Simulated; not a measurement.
# An interface of Au on GaN, part 2 of 3

Aim: for GaN, strain Au to the base's plane, then build the interface, and read its line-up and energy.

DFT PBE, scalar-relativistic, plane waves, PAW. The steps go on from the part before.

## Step 6: The interface relaxed

The COD entry's cell or inner coordinates are ideal or old and differ from later refinements, so a difference from it is no clean test against experiment.

Contents of input.yaml:

```yaml
crystal:
  lattice:
    - [5.2430304776, 0.0, 0.0]
    - [0.0, 5.5744824281, 0.0]
    - [0.0, 0.0, 15.9701409221]
  atoms:
    - { symbol: Ga, position: [-0.0008683126, -0.1666666667, 0.0313084275] }
    - { symbol: Ga, position: [0.4991316874, 0.1666666667, 0.0313084275] }
    - { symbol: "N", position: [0.3758683126, -0.1666666667, 0.0313084275] }
    - { symbol: "N", position: [0.8758683126, 0.1666666667, 0.0313084275] }
    - { symbol: Ga, position: [-0.0008683126, -0.6666666667, 0.1320723765] }
    - { symbol: Ga, position: [0.4991316874, -0.3333333333, 0.1320723765] }
    - { symbol: "N", position: [0.3758683126, -0.6666666667, 0.1320723765] }
    - { symbol: "N", position: [0.8758683126, -0.3333333333, 0.1320723765] }
    - { symbol: Ga, position: [-0.0008683126, -1.1666666667, 0.2328363255] }
    - { symbol: Ga, position: [0.4991316874, -0.8333333333, 0.2328363255] }
    - { symbol: "N", position: [0.3758683126, -1.1666666667, 0.2328363255] }
    - { symbol: "N", position: [0.8758683126, -0.8333333333, 0.2328363255] }
    - { symbol: Ga, position: [-0.0008683126, -1.6666666667, 0.3336002745] }
    - { symbol: Ga, position: [0.4991316874, -1.3333333333, 0.3336002745] }
    - { symbol: "N", position: [0.3758683126, -1.6666666667, 0.3336002745] }
    - { symbol: "N", position: [0.8758683126, -1.3333333333, 0.3336002745] }
    - { symbol: Ga, position: [-0.0008683126, -2.1666666667, 0.4343642235] }
    - { symbol: Ga, position: [0.4991316874, -1.8333333333, 0.4343642235] }
    - { symbol: "N", position: [0.3758683126, -2.1666666667, 0.4343642235] }
    - { symbol: "N", position: [0.8758683126, -1.8333333333, 0.4343642235] }
    - { symbol: Au, position: [0.8758683126, -1.8333333333, 0.5846446757] }
    - { symbol: Au, position: [1.3758683126, -1.5833333333, 0.5846446757] }
    - { symbol: Au, position: [0.8758683126, -2.3333333333, 0.5846446757] }
    - { symbol: Au, position: [1.3758683126, -2.0833333333, 0.5846446757] }
    - { symbol: Au, position: [0.5531314947, -1.8333333333, 0.7375325897] }
    - { symbol: Au, position: [1.0531314947, -1.5833333333, 0.7375325897] }
    - { symbol: Au, position: [0.5531314947, -2.3333333333, 0.7375325897] }
    - { symbol: Au, position: [1.0531314947, -2.0833333333, 0.7375325897] }
    - { symbol: Au, position: [0.2303946768, -1.8333333333, 0.8904205036] }
    - { symbol: Au, position: [0.7303946768, -1.5833333333, 0.8904205036] }
    - { symbol: Au, position: [0.2303946768, -2.3333333333, 0.8904205036] }
    - { symbol: Au, position: [0.7303946768, -2.0833333333, 0.8904205036] }
basis:
  ecutwfc: 420
kpoints:
  mp_grid: { grid: [7, 6, 2] }
hamiltonian:
  xc: pbe
scf:
  occupations: { method: gaussian, width: 0.1 }
output:
  forces: true
  stress: true
  eigenvalues: true
  populations: true
  write_density: true
  write_potential: true
  elf: true
  volumetric_format: npy
relax:
  adjacent_minimum: "off"
  f_tol: 0.02
  max_steps: 70
  cell: { fix: [a, b, gamma, alpha, beta], stress_tol: 0.15 }
```

Launch:

```
dft run input.yaml --threads 4 --pin off --max-ram 10240MiB --backend cpu --events-out ev --progress --plain --runs-dir out
```

Standard output:

```text
Warning: RAYON_NUM_THREADS=4 ignored (pool sized by the plan → 4); use --threads N
Engine: dft, x86_64-unknown-linux-gnu
Pseudopotentials: kind: paw
Pseudopotential: Ga, paw, valence charge 13, recommended cutoff 420 eV (normal), Ga.paw
Pseudopotential: N, paw, valence charge 5, recommended cutoff 420 eV (normal), N.paw
Pseudopotential: Au, paw, valence charge 19, recommended cutoff 420 eV (normal), Au.paw
Functional definition: PBE
  parameter kappa = 0.804
  parameter beta = 0.06672455060314922
  exchange = pbe_x(kappa = kappa, mu = beta*pi^2/3)
  correlation = pbe_c(beta = beta)
Crystal: 32 atoms, lattice volume = 466.762 Å³
Basis set: ecut = 420 eV, 9155 PW (Γ), exchange–correlation on 72×80×216 points (8 copies of the dense FFT grid, shifted against one another)
Bands: 245, of which v1, the nominal top of the filled ones, is band 204 counted from 1 (203 counted from 0)
Symmetry: 1 space group operations
Space group: P1 (ITA 1), of the structure as read, at distance tolerance 7.8e-5 Å
k-points: 44 of 84 (time reversal used)
Non-local potential: Ga, projectors of the file, l = 0: 2, l = 1: 2, l = 2: 3, l = 3: 1
Non-local potential: N, projectors of the file, l = 0: 2, l = 1: 2, l = 2: 1
Non-local potential: Au, projectors of the file, l = 0: 3, l = 1: 2, l = 2: 2, l = 3: 1
PAW form: soft (Blöchl's): semilocal exchange-correlation on the pseudo side does not see the compensation charge
PAW one-centre angular grid: Ga, 590 points (default); XC on 64 Gauss nodes
PAW one-centre angular grid: N, 110 points (default); XC on 64 Gauss nodes
PAW one-centre angular grid: Au, 590 points (default); XC on 64 Gauss nodes
Initial density: superposition of atomic densities (neutral atoms: chi_scale 0, normalization atom), corrected by the library's trained network
Initial wavefunctions: pseudopotential atomic-orbital guess
Functional: x = pbe(κ = 0.804, μ = 0.2195149727645171), c = pbe(β = 0.06672455060314922)
SCF iter   1: F=—  HF=-199463.651297 eV  |F-HF|=—  |Δ(HF+E_count)|=         —  Δρ=3.47e-3  dr2=2.88e-1  ethr=1.77e-3  ⟨swp⟩=5.0  Hψ=33030  notcnv=0  defer=1071
preconditioner: auto → LDOS  [metal: Δε(μ)=0.002 eV  Ē_g=13.083 eV  σ=0.100 eV  W_gap=0.01  n_scr=148 (ndim 8)  ℏωp=30.4 eV  f_vac=0.021  D(μ)=7.46/eV (n_scr^D=48)  β→1.0]
SCF iter   2: F=—  HF=-199463.636270 eV  |F-HF|=—  |Δ(HF+E_count)|=   1.50e-2  Δρ=2.02e-3  dr2=3.98e-2  ethr=7.05e-5  ⟨swp⟩=2.6  Hψ=17623  notcnv=0  defer=1075
SCF iter   3: F=—  HF=-199463.629151 eV  |F-HF|=—  |Δ(HF+E_count)|=   7.12e-3  Δρ=1.08e-3  dr2=1.12e-2  ethr=9.76e-6  ⟨swp⟩=2.0  Hψ=16204  notcnv=0  defer=1075
SCF iter   4: F=—  HF=-199463.626523 eV  |F-HF|=—  |Δ(HF+E_count)|=   2.63e-3  Δρ=2.83e-4  dr2=9.26e-4  ethr=2.74e-6  ⟨swp⟩=2.0  Hψ=16103  notcnv=0  defer=1075
SCF iter   5: F=—  HF=-199463.626372 eV  |F-HF|=—  |Δ(HF+E_count)|=   1.51e-4  Δρ=8.97e-5  dr2=7.83e-5  ethr=2.27e-7  ⟨swp⟩=2.0  Hψ=14718  notcnv=0  defer=1075
SCF iter   6: F=—  HF=-199463.626593 eV  |F-HF|=—  |Δ(HF+E_count)|=   2.21e-4  Δρ=3.59e-5  dr2=8.72e-6  ethr=1.92e-8  ⟨swp⟩=2.0  Hψ=16596  notcnv=0  defer=1075
SCF iter   7: F=—  HF=-199463.626592 eV  |F-HF|=—  |Δ(HF+E_count)|=   4.52e-7  Δρ=1.30e-5  dr2=8.86e-7  ethr=2.14e-9  ⟨swp⟩=2.0  Hψ=15667  notcnv=0  defer=1075
SCF iter   8: F=-199463.626592 eV  HF=-199463.626592 eV  |F-HF|=5.81e-8  |Δ(HF+E_count)|=   3.35e-8  Δρ=3.90e-6  dr2=9.05e-8  ethr=2.45e-11  ⟨swp⟩=13.5  Hψ=90442  notcnv=0
SCF 1 converged in 8 iterations: F = -199463.626592 eV  dr2 = 9.05e-8
relax step   1: F+E_penalty+E_count = -199463.62659215 eV  Δ(F+E_penalty+E_count) = +0.000e0 eV  max|allowed force component| = 7.726e-1 eV/Å  Δτ_max = 0.0000 Å  P = -0.042 GPa  Ω = 466.762 Å³  fix = [a, b, alpha, beta, gamma]  reactions: a -1.159, b +2.049 GPa; alpha +0.223, beta +0.156, gamma +0.058 GPa/rad  (8 SCF iters, dr2 threshold 1.00e-7 eV, accepted)
Crystal: 32 atoms, lattice volume = 467.254 Å³
Basis set: ecut = 420 eV, 9167 PW (Γ), exchange–correlation on 72×80×216 points (8 copies of the dense FFT grid, shifted against one another)
Initial density: handed on by an earlier stage of this run
Initial wavefunctions: those handed on with the density
iter 1 solved again at ethr=3.26e-4 eV; its pass at ethr=3.10e-3 eV (dr2=1.33e0 eV) is discarded
SCF iter   1: F=—  HF=-199464.403986 eV  |F-HF|=—  |Δ(HF+E_count)|=         —  Δρ=1.59e-2  dr2=1.33e0  ethr=3.26e-4  ⟨swp⟩=2.1  Hψ=42871  notcnv=0
preconditioner: auto → LDOS  [metal: Δε(μ)=0.032 eV  Ē_g=13.112 eV  σ=0.100 eV  W_gap=0.18  n_scr=148 (ndim 8)  ℏωp=30.3 eV  f_vac=0.021  D(μ)=6.90/eV (n_scr^D=32)  β→1.0]
SCF iter   2: F=—  HF=-199464.297737 eV  |F-HF|=—  |Δ(HF+E_count)|=   1.06e-1  Δρ=8.32e-3  dr2=4.24e-1  ethr=3.25e-4  ⟨swp⟩=2.7  Hψ=20992  notcnv=0
SCF iter   3: F=—  HF=-199464.152457 eV  |F-HF|=—  |Δ(HF+E_count)|=   1.45e-1  Δρ=1.91e-3  dr2=3.15e-2  ethr=1.04e-4  ⟨swp⟩=2.0  Hψ=19923  notcnv=0  defer=95
SCF iter   4: F=—  HF=-199464.146569 eV  |F-HF|=—  |Δ(HF+E_count)|=   5.89e-3  Δρ=6.18e-4  dr2=4.20e-3  ethr=7.71e-6  ⟨swp⟩=2.0  Hψ=18022  notcnv=0  defer=95
SCF iter   5: F=—  HF=-199464.145986 eV  |F-HF|=—  |Δ(HF+E_count)|=   5.83e-4  Δρ=1.72e-4  dr2=3.00e-4  ethr=1.03e-6  ⟨swp⟩=2.0  Hψ=14738  notcnv=0  defer=95
SCF iter   6: F=—  HF=-199464.146329 eV  |F-HF|=—  |Δ(HF+E_count)|=   3.43e-4  Δρ=7.89e-5  dr2=5.74e-5  ethr=7.36e-8  ⟨swp⟩=2.0  Hψ=17078  notcnv=0  defer=95
SCF iter   7: F=—  HF=-199464.146321 eV  |F-HF|=—  |Δ(HF+E_count)|=   7.99e-6  Δρ=2.46e-5  dr2=6.04e-6  ethr=1.41e-8  ⟨swp⟩=2.0  Hψ=17162  notcnv=0  defer=95
SCF iter   8: F=-199464.146321 eV  HF=-199464.146321 eV  |F-HF|=4.39e-7  |Δ(HF+E_count)|=   1.35e-7  Δρ=8.15e-6  dr2=5.68e-7  ethr=7.84e-10  ⟨swp⟩=11.3  Hψ=90607  notcnv=0
SCF 2 converged in 8 iterations: F = -199464.146321 eV  dr2 = 5.68e-7
  Residual-converged pass: ⟨swp⟩=1.0  Hψ=10956  notcnv=0  max |occ|·‖R‖ = 7.1e-9 eV (tolerance 1.0e-8 eV)  dr2=5.68e-7  dr2_onsite=3.78e-8  max |Δocc| = 9.7e-12
relax step   2: F+E_penalty+E_count = -199464.14632090 eV  Δ(F+E_penalty+E_count) = -5.197e-1 eV  max|allowed force component| = 5.522e-1 eV/Å  Δτ_max = 0.1919 Å  P = +0.505 GPa  Ω = 467.254 Å³  energy of the carried Pulay correction = -8.292e-4 eV  fix = [a, b, alpha, beta, gamma]  reactions: a -0.273, b +2.723 GPa; alpha +0.297, beta +0.769, gamma +0.055 GPa/rad  (8 SCF iters, dr2 threshold 3.20e-6 eV, accepted)
Crystal: 32 atoms, lattice volume = 465.072 Å³
Basis set: ecut = 420 eV, 9119 PW (Γ), exchange–correlation on 72×80×216 points (8 copies of the dense FFT grid, shifted against one another)
iter 1 solved again at ethr=2.96e-4 eV; its pass at ethr=3.10e-3 eV (dr2=1.21e0 eV) is discarded
SCF iter   1: F=—  HF=-199464.774555 eV  |F-HF|=—  |Δ(HF+E_count)|=         —  Δρ=1.95e-2  dr2=1.22e0  ethr=2.96e-4  ⟨swp⟩=2.3  Hψ=43130  notcnv=0
preconditioner: auto → LDOS  [metal: Δε(μ)=0.024 eV  Ē_g=13.186 eV  σ=0.100 eV  W_gap=0.14  n_scr=148 (ndim 8)  ℏωp=30.4 eV  f_vac=0.021  D(μ)=6.60/eV (n_scr^D=28)  β→1.0]
SCF iter   2: F=—  HF=-199464.619917 eV  |F-HF|=—  |Δ(HF+E_count)|=   1.55e-1  Δρ=9.72e-3  dr2=4.94e-1  ethr=2.96e-4  ⟨swp⟩=2.8  Hψ=21077  notcnv=0
SCF iter   3: F=—  HF=-199464.438762 eV  |F-HF|=—  |Δ(HF+E_count)|=   1.81e-1  Δρ=1.80e-3  dr2=2.12e-2  ethr=1.21e-4  ⟨swp⟩=2.0  Hψ=20168  notcnv=0  defer=65
SCF iter   4: F=—  HF=-199464.434699 eV  |F-HF|=—  |Δ(HF+E_count)|=   4.06e-3  Δρ=5.94e-4  dr2=2.90e-3  ethr=5.20e-6  ⟨swp⟩=2.0  Hψ=18545  notcnv=0  defer=65
SCF iter   5: F=—  HF=-199464.434416 eV  |F-HF|=—  |Δ(HF+E_count)|=   2.82e-4  Δρ=1.56e-4  dr2=2.47e-4  ethr=7.11e-7  ⟨swp⟩=2.0  Hψ=17189  notcnv=0  defer=65
SCF iter   6: F=—  HF=-199464.434405 eV  |F-HF|=—  |Δ(HF+E_count)|=   1.12e-5  Δρ=8.42e-5  dr2=6.05e-5  ethr=6.06e-8  ⟨swp⟩=2.0  Hψ=17144  notcnv=0  defer=65
SCF iter   7: F=—  HF=-199464.434396 eV  |F-HF|=—  |Δ(HF+E_count)|=   9.06e-6  Δρ=2.54e-5  dr2=7.57e-6  ethr=1.48e-8  ⟨swp⟩=2.0  Hψ=17056  notcnv=0  defer=65
SCF iter   8: F=-199464.434395 eV  HF=-199464.434395 eV  |F-HF|=3.63e-7  |Δ(HF+E_count)|=   5.72e-7  Δρ=8.29e-6  dr2=4.96e-7  ethr=7.84e-10  ⟨swp⟩=11.8  Hψ=92291  notcnv=0
SCF 3 converged in 8 iterations: F = -199464.434395 eV  dr2 = 4.96e-7
relax step   3: F+E_penalty+E_count = -199464.43439499 eV  Δ(F+E_penalty+E_count) = -2.881e-1 eV  max|allowed force component| = 2.693e-1 eV/Å  Δτ_max = 0.1756 Å  P = +1.974 GPa  Ω = 465.072 Å³  energy of the carried Pulay correction = +2.856e-3 eV  fix = [a, b, alpha, beta, gamma]  reactions: a +1.952, b +3.894 GPa; alpha +0.171, beta +1.369, gamma +0.061 GPa/rad  (8 SCF iters, dr2 threshold 3.20e-6 eV, accepted)
[... 12 lines left out ...]
relax step   4: F+E_penalty+E_count = -199464.57836593 eV  Δ(F+E_penalty+E_count) = -1.440e-1 eV  max|allowed force component| = 1.720e-1 eV/Å  Δτ_max = 0.2000 Å  P = +2.319 GPa  Ω = 463.572 Å³  energy of the carried Pulay correction = +5.399e-3 eV  fix = [a, b, alpha, beta, gamma]  reactions: a +2.668, b +4.001 GPa; alpha +0.047, beta +1.649, gamma +0.030 GPa/rad  (7 SCF iters, dr2 threshold 3.20e-6 eV, accepted)
[... 12 lines left out ...]
relax step   5: F+E_penalty+E_count = -199464.68217744 eV  Δ(F+E_penalty+E_count) = -1.038e-1 eV  max|allowed force component| = 1.120e-1 eV/Å  Δτ_max = 0.1949 Å  P = +2.173 GPa  Ω = 463.601 Å³  energy of the carried Pulay correction = +5.349e-3 eV  fix = [a, b, alpha, beta, gamma]  reactions: a +2.785, b +3.593 GPa; alpha +0.018, beta +1.716, gamma +0.002 GPa/rad  (8 SCF iters, dr2 threshold 1.85e-6 eV, accepted)
[... 14 lines left out ...]
relax step   6: F+E_penalty+E_count = -199464.77772207 eV  Δ(F+E_penalty+E_count) = -9.554e-2 eV  max|allowed force component| = 1.096e-1 eV/Å  Δτ_max = 0.1969 Å  P = +1.932 GPa  Ω = 464.563 Å³  energy of the carried Pulay correction = +3.718e-3 eV  fix = [a, b, alpha, beta, gamma]  reactions: a +2.819, b +2.994 GPa; alpha +0.056, beta +1.515, gamma +0.005 GPa/rad  (9 SCF iters, dr2 threshold 7.84e-7 eV, accepted)
[... 13 lines left out ...]
relax step   7: F+E_penalty+E_count = -199464.86110599 eV  Δ(F+E_penalty+E_count) = -8.338e-2 eV  max|allowed force component| = 1.883e-1 eV/Å  Δτ_max = 0.1928 Å  P = +1.818 GPa  Ω = 465.066 Å³  energy of the carried Pulay correction = +2.866e-3 eV  fix = [a, b, alpha, beta, gamma]  reactions: a +2.990, b +2.420 GPa; alpha +0.059, beta +1.159, gamma -0.010 GPa/rad  (9 SCF iters, dr2 threshold 7.51e-7 eV, accepted)
[... 12 lines left out ...]
relax step   8: F+E_penalty+E_count = -199464.90609921 eV  Δ(F+E_penalty+E_count) = -4.499e-2 eV  max|allowed force component| = 6.629e-2 eV/Å  Δτ_max = 0.2000 Å  P = +1.968 GPa  Ω = 465.151 Å³  energy of the carried Pulay correction = +2.722e-3 eV  fix = [a, b, alpha, beta, gamma]  reactions: a +3.701, b +2.182 GPa; alpha +0.147, beta +0.673, gamma +0.000 GPa/rad  (8 SCF iters, dr2 threshold 2.21e-6 eV, accepted)
[... 14 lines left out ...]
relax step   9: F+E_penalty+E_count = -199464.95823746 eV  Δ(F+E_penalty+E_count) = -5.214e-2 eV  max|allowed force component| = 9.307e-2 eV/Å  Δτ_max = 0.2000 Å  P = +1.969 GPa  Ω = 465.768 Å³  energy of the carried Pulay correction = +1.678e-3 eV  fix = [a, b, alpha, beta, gamma]  reactions: a +3.823, b +2.308 GPa; alpha +0.325, beta +0.306, gamma +0.062 GPa/rad  (9 SCF iters, dr2 threshold 2.75e-7 eV, accepted)
Crystal: 32 atoms, lattice volume = 464.540 Å³
iter 1 solved again at ethr=1.49e-4 eV; its pass at ethr=3.10e-3 eV (dr2=6.07e-1 eV) is discarded
SCF iter   1: F=—  HF=-199465.173516 eV  |F-HF|=—  |Δ(HF+E_count)|=         —  Δρ=1.23e-2  dr2=6.10e-1  ethr=1.49e-4  ⟨swp⟩=2.1  Hψ=40213  notcnv=0
preconditioner: auto → LDOS  [metal: Δε(μ)=0.004 eV  Ē_g=13.194 eV  σ=0.100 eV  W_gap=0.02  n_scr=148 (ndim 8)  ℏωp=30.4 eV  f_vac=0.019  D(μ)=7.50/eV (n_scr^D=48)  β→1.0]
SCF iter   2: F=—  HF=-199465.093359 eV  |F-HF|=—  |Δ(HF+E_count)|=   8.02e-2  Δρ=7.22e-3  dr2=2.85e-1  ethr=1.49e-4  ⟨swp⟩=2.0  Hψ=21034  notcnv=0
SCF iter   3: F=—  HF=-199464.980550 eV  |F-HF|=—  |Δ(HF+E_count)|=   1.13e-1  Δρ=9.44e-4  dr2=6.68e-3  ethr=6.98e-5  ⟨swp⟩=2.0  Hψ=20039  notcnv=0
SCF iter   4: F=—  HF=-199464.980066 eV  |F-HF|=—  |Δ(HF+E_count)|=   4.84e-4  Δρ=4.20e-4  dr2=1.44e-3  ethr=1.64e-6  ⟨swp⟩=2.0  Hψ=19234  notcnv=0
SCF iter   5: F=—  HF=-199464.979731 eV  |F-HF|=—  |Δ(HF+E_count)|=   3.35e-4  Δρ=1.18e-4  dr2=1.63e-4  ethr=3.53e-7  ⟨swp⟩=2.0  Hψ=19234  notcnv=0
SCF iter   6: F=—  HF=-199464.980039 eV  |F-HF|=—  |Δ(HF+E_count)|=   3.09e-4  Δρ=5.38e-5  dr2=2.87e-5  ethr=4.00e-8  ⟨swp⟩=2.6  Hψ=17165  notcnv=0
SCF iter   7: F=—  HF=-199464.980036 eV  |F-HF|=—  |Δ(HF+E_count)|=   3.47e-6  Δρ=2.08e-5  dr2=3.08e-6  ethr=7.04e-9  ⟨swp⟩=2.2  Hψ=16996  notcnv=0
SCF iter   8: F=-199464.980035 eV  HF=-199464.980036 eV  |F-HF|=2.57e-7  |Δ(HF+E_count)|=   2.84e-7  Δρ=7.89e-6  dr2=3.24e-7  ethr=1.33e-10  ⟨swp⟩=11.4  Hψ=89223  notcnv=0
SCF 10 converged in 8 iterations: F = -199464.980035 eV  dr2 = 3.24e-7
  Residual-converged pass: ⟨swp⟩=1.0  Hψ=10956  notcnv=0  max |occ|·‖R‖ = 7.0e-9 eV (tolerance 1.0e-8 eV)  dr2=3.24e-7  dr2_onsite=3.92e-8  max |Δocc| = 1.7e-11
relax step  10: F+E_penalty+E_count = -199464.98003545 eV  Δ(F+E_penalty+E_count) = -2.180e-2 eV  max|allowed force component| = 2.178e-1 eV/Å  Δτ_max = 0.1936 Å  P = +2.397 GPa  Ω = 464.540 Å³  energy of the carried Pulay correction = +3.756e-3 eV  fix = [a, b, alpha, beta, gamma]  reactions: a +4.133, b +2.890 GPa; alpha +0.220, beta +0.149, gamma +0.067 GPa/rad  (8 SCF iters, dr2 threshold 5.41e-7 eV, accepted)
Crystal: 32 atoms, lattice volume = 465.008 Å³
iter 1 solved again at ethr=5.58e-5 eV; its pass at ethr=3.10e-3 eV (dr2=2.28e-1 eV) is discarded
SCF iter   1: F=—  HF=-199465.089448 eV  |F-HF|=—  |Δ(HF+E_count)|=         —  Δρ=8.26e-3  dr2=2.38e-1  ethr=5.58e-5  ⟨swp⟩=2.0  Hψ=39563  notcnv=0
preconditioner: auto → LDOS  [metal: Δε(μ)=0.016 eV  Ē_g=13.191 eV  σ=0.100 eV  W_gap=0.09  n_scr=148 (ndim 8)  ℏωp=30.4 eV  f_vac=0.018  D(μ)=7.49/eV (n_scr^D=48)  β→1.0]
SCF iter   2: F=—  HF=-199465.057610 eV  |F-HF|=—  |Δ(HF+E_count)|=   3.18e-2  Δρ=4.32e-3  dr2=1.05e-1  ethr=5.58e-5  ⟨swp⟩=2.0  Hψ=20854  notcnv=0
SCF iter   3: F=—  HF=-199465.016865 eV  |F-HF|=—  |Δ(HF+E_count)|=   4.07e-2  Δρ=6.51e-4  dr2=3.04e-3  ethr=2.57e-5  ⟨swp⟩=2.0  Hψ=18729  notcnv=0
```

It took 53 min on 4 threads of Intel Xeon Platinum 8259CL at 2.50GHz (Skylake/Cascade Lake), shared host.

The run hit its time limit, so its numbers aren't used.

## Step 7: The interface cell

12 atoms of Au (111) lie on 20 atoms of GaN (110), repeated as a superlattice. The planes that meet are GaN and Au at one interface, GaN and Au at the other. The film is shifted by (0.5, 0.5) of the plane's vectors.

The stack as built. Layers, bottom to top:

```csv
plane,atoms per cell,height over the lowest (Å)
1,Ga2N2,0.00
2,Ga2N2,1.61
3,Ga2N2,3.22
4,Ga2N2,4.83
5,Ga2N2,6.44
6,Au4,9.02
7,Au4,11.46
8,Au4,13.90
```

(Part 2 of 3 ends here.)
